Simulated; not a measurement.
A first try at a relaxation of cell and ions of YbAlCu, space group P-62m, using the program's Python interface.

The cells in order, each with its output:

In [1]:
```python
import dft as az
from ase import Atoms
from ase.data import atomic_numbers
from ase.neighborlist import neighbor_list
import numpy as np
import spglib

def edges_and_angles(cell):
    cell = np.asarray(cell)
    a, b, c = np.linalg.norm(cell, axis=1)
    cosines = cell[1] @ cell[2] / (b * c), cell[0] @ cell[2] / (a * c), cell[0] @ cell[1] / (a * b)
    return (a, b, c, *np.degrees(np.arccos(cosines)))
```

In [2]:
```python
xtal = (
    az.Lattice.from_parameters(7.09087, 7.09087, 3.98198, alpha=90, beta=90, gamma=120)
    .space_group(189)
    .atom("Yb", [0.41641, 0.0, 0.5])
    .atom("Al", [0.76491, 0.0, 0.0])
    .atom("Cu", [1 / 3, 2 / 3, 0.0])
    .atom("Cu", [0.0, 0.0, 0.5])
)

[site.symbol for site in xtal.resolved().sites]
```
Out [2]:
```text
['Yb', 'Yb', 'Yb', 'Al', 'Al', 'Al', 'Cu', 'Cu', 'Cu']
```

In [3]:
```python
# shape and ions at fixed volume
job = (
    xtal.calculation()
    .functional("lda")
    .basis(17 * az.Ha)
    .kpoints(length=20)
    .occupations("fermi_dirac", width=0.1)
    .relax(max_steps=30, steps=0.05, fix_cell=["volume"])
)
steps = []
```
```text
Traceback (most recent call last):
  File "<cell 3>", line 8, in <module>
    .relax(max_steps=30, steps=0.05, fix_cell=["volume"])
     ~~~~~^^^^^^^^^^^^^^^^^^^^^^^^^^^^^^^^^^^^^^^^^^^^^^^
TypeError: RelaxStep.relax() got an unexpected keyword argument 'steps'. Did you mean 'stress'?
```

Find the fault and give the corrected session.

The correction:

```diff
--- before
+++ after
@@
     .occupations("fermi_dirac", width=0.1)
-    .relax(max_steps=30, steps=0.05, fix_cell=["volume"])
+    .relax(max_steps=30, fix_cell=["volume"])
 )
```

The cells in order, each with its output:

(earlier cells as before)

In [3]:
```python
# shape and ions at fixed volume
job = (
    xtal.calculation()
    .functional("lda")
    .basis(17 * az.Ha)
    .kpoints(length=20)
    .occupations("fermi_dirac", width=0.1)
    .relax(max_steps=30, fix_cell=["volume"])
)
steps = []
```

In [4]:
```python
def collect(event):
    if event["event"] == "relax_step":
        steps.append(event["data"])
```

In [5]:
```python
out = job.session().plan().execute(on_event=collect)
r = out.report
```

In [6]:
```python
r["published_state_doubts"]
```
Out [6]:
```text
[]
```

In [7]:
```python
r["kpoints_frac"][:4]
```
Out [7]:
```text
[[0.0, 0.0, 0.0], [0.0, 0.0, 0.2], [0.0, 0.0, 0.4], [0.0, 0.3333333333333333, 0.0]]
```

In [8]:
```python
print("step   energy (eV)     max comp. (eV/A)   P (GPa)  SCF")
for s in steps:
    print(f"{s['step']:4d} {s['lagrangian_ev']:15.5f} {s['allowed_force_max_ev_ang']:12.4f} {s['pressure_gpa']:10.3f} {s['n_scf']:5d}")
```
```text
step   energy (eV)     max comp. (eV/A)   P (GPa)  SCF
   1    -61891.06963       0.1393     -6.337    10
   2    -61891.09784       0.0388     -6.365     7
   3    -61891.10200       0.0730     -6.332     6
   4    -61891.10311       0.0270     -6.272     7
   5    -61891.10370       0.0103     -6.287     6
   6    -61891.10374       0.0004     -6.292     7
   7    -61891.10388       0.0004     -6.291     6
```

In [9]:
```python
first, last = steps[0], steps[-1]
symbols = [site.symbol for site in out.lattice.sites]
print(f"energy gained {first['lagrangian_ev'] - last['lagrangian_ev']:.4f} eV in {len(steps) - 1} steps")
for label, vectors in (("before", first["cell_ang"]), ("after", out.lattice.cell_ang)):
    print(label, "a b c (A) {:.4f} {:.4f} {:.4f}  angles {:.2f} {:.2f} {:.2f}".format(*edges_and_angles(vectors)), f" V = {abs(np.linalg.det(vectors)):.3f} A^3")
print("final stress xx yy zz (GPa, compression positive):", np.round(np.diag(r["stress_gpa"]), 3) + 0.0)
```
```text
energy gained 0.0343 eV in 6 steps
before a b c (A) 7.0909 7.0909 3.9820  angles 90.00 90.00 120.00  V = 173.392 A^3
after a b c (A) 7.1985 7.1985 3.8638  angles 90.00 90.00 120.00  V = 173.392 A^3
final stress xx yy zz (GPa, compression positive): [-6.289 -6.289 -6.297]
```

In [10]:
```python
fractions = [site.position_frac for site in out.lattice.sites]
numbers = [atomic_numbers[s] for s in symbols]
for tolerance in (1e-3, 1e-2, 1e-1):
    print(f"space group at {tolerance} A:", spglib.get_spacegroup((out.lattice.cell_ang, fractions, numbers), symprec=tolerance))

print("relaxed fractional positions")
for site in out.lattice.sites:
    print(f"  {site.symbol:2s}", " ".join(f"{v % 1:8.5f}" for v in np.round(site.position_frac, 5)))
```
```text
space group at 0.001 A: P-62m (189)
space group at 0.01 A: P-62m (189)
space group at 0.1 A: P-62m (189)
relaxed fractional positions
  Yb  0.41504  0.00000  0.50000
  Yb  0.00000  0.41504  0.50000
  Yb  0.58496  0.58496  0.50000
  Al  0.76293  0.00000  0.00000
  Al  0.00000  0.76293  0.00000
  Al  0.23707  0.23707  0.00000
  Cu  0.33333  0.66667  0.00000
  Cu  0.66667  0.33333  0.00000
  Cu  0.00000  0.00000  0.50000
```

In [11]:
```python
final = Atoms(symbols, positions=last["positions_ang"], cell=out.lattice.cell_ang, pbc=True)
i, j, d = neighbor_list("ijd", final, 4.5)
print("neighbours within 1.15 times the shortest distance of each atom (A)")
for atom in range(len(final)):
    near = [m for m in np.argsort(d) if i[m] == atom]
    shell = [m for m in near if d[m] < 1.15 * d[near[0]]]
    print(f"{symbols[atom]}{atom} ({len(shell)}):", ", ".join(f"{symbols[j[m]]} {d[m]:.3f}" for m in shell))

print("%-22s %14.5f eV" % ("F = E - TS", r["free_energy_ev"]))
print("%-22s %14.5f eV" % ("E", r["internal_energy_ev"]))
print("%-22s %14.5f eV" % ("Harris-Foulkes", r["harris_foulkes_ev"]))
print("%-22s %14.5f eV" % ("Fermi level", r["fermi_energy_ev"]))
```
```text
neighbours within 1.15 times the shortest distance of each atom (A)
Yb0 (11): Cu 2.902, Cu 2.902, Cu 2.902, Cu 2.902, Cu 2.988, Al 3.163, Al 3.163, Al 3.236, Al 3.236, Al 3.236, Al 3.236
Yb1 (11): Cu 2.902, Cu 2.902, Cu 2.902, Cu 2.902, Cu 2.988, Al 3.163, Al 3.163, Al 3.236, Al 3.236, Al 3.236, Al 3.236
Yb2 (11): Cu 2.902, Cu 2.902, Cu 2.902, Cu 2.902, Cu 2.988, Al 3.163, Al 3.163, Al 3.236, Al 3.236, Al 3.236, Al 3.236
Al3 (6): Cu 2.578, Cu 2.578, Cu 2.811, Cu 2.811, Al 2.956, Al 2.956
Al4 (6): Cu 2.578, Cu 2.578, Cu 2.811, Cu 2.811, Al 2.956, Al 2.956
Al5 (6): Cu 2.578, Cu 2.578, Cu 2.811, Cu 2.811, Al 2.956, Al 2.956
Cu6 (9): Al 2.811, Al 2.811, Al 2.811, Yb 2.902, Yb 2.902, Yb 2.902, Yb 2.902, Yb 2.902, Yb 2.902
Cu7 (9): Al 2.811, Al 2.811, Al 2.811, Yb 2.902, Yb 2.902, Yb 2.902, Yb 2.902, Yb 2.902, Yb 2.902
Cu8 (6): Al 2.578, Al 2.578, Al 2.578, Al 2.578, Al 2.578, Al 2.578
F = E - TS               -61891.10388 eV
E                        -61890.70695 eV
Harris-Foulkes           -61891.10388 eV
Fermi level                  11.86763 eV
```

In [12]:
```python
print(job.to_yaml())
```
```text
crystal:
  lattice:
    a: 7.09087
    b: 7.09087
    c: 3.98198
    alpha: 90.0
    beta: 90.0
    gamma: 120.0
  space_group: 189
  atoms:
    - { symbol: Yb, position: [0.41641, 0.0, 0.5] }
    - { symbol: Al, position: [0.76491, 0.0, 0.0] }
    - { symbol: Cu, position: [0.3333333333333333, 0.6666666666666666, 0.0] }
    - { symbol: Cu, position: [0.0, 0.0, 0.5] }
basis:
  ecutwfc: 462.593566181796
kpoints:
  mp_grid:
    grid: [3, 3, 5]
hamiltonian:
  xc: lda
scf:
  occupations:
    method: fermi_dirac
    width: 0.1
relax:
  max_steps: 30
  cell:
    fix: [volume]
```

Reading the output:
- Absolute energies stand on the zero of these potentials, so only differences at equal settings mean something. A total without «per atom» is that of the whole cell that was run.
- Semilocal functionals put the nearly full 4f shell of Yb too close to the Fermi level.
- Part of the cell is held or a pressure is applied, so the end point needn't be the zero-pressure lattice.
- For a metal this k-point mesh is coarse: on a finer one energies can move by several to tens of meV an atom and pressures by half a GPa or more, differences at one mesh by less.
- An absolute Fermi energy rests on an arbitrary zero of the periodic potential and has no direct meaning.
- Energies along a relaxation are free energies. 
- This cell is a computed structure, which may not be the phase found in nature.
- It ran for 120 s on 1 thread of Arm Neoverse V1, on a shared host, peak memory 0.59 GiB.
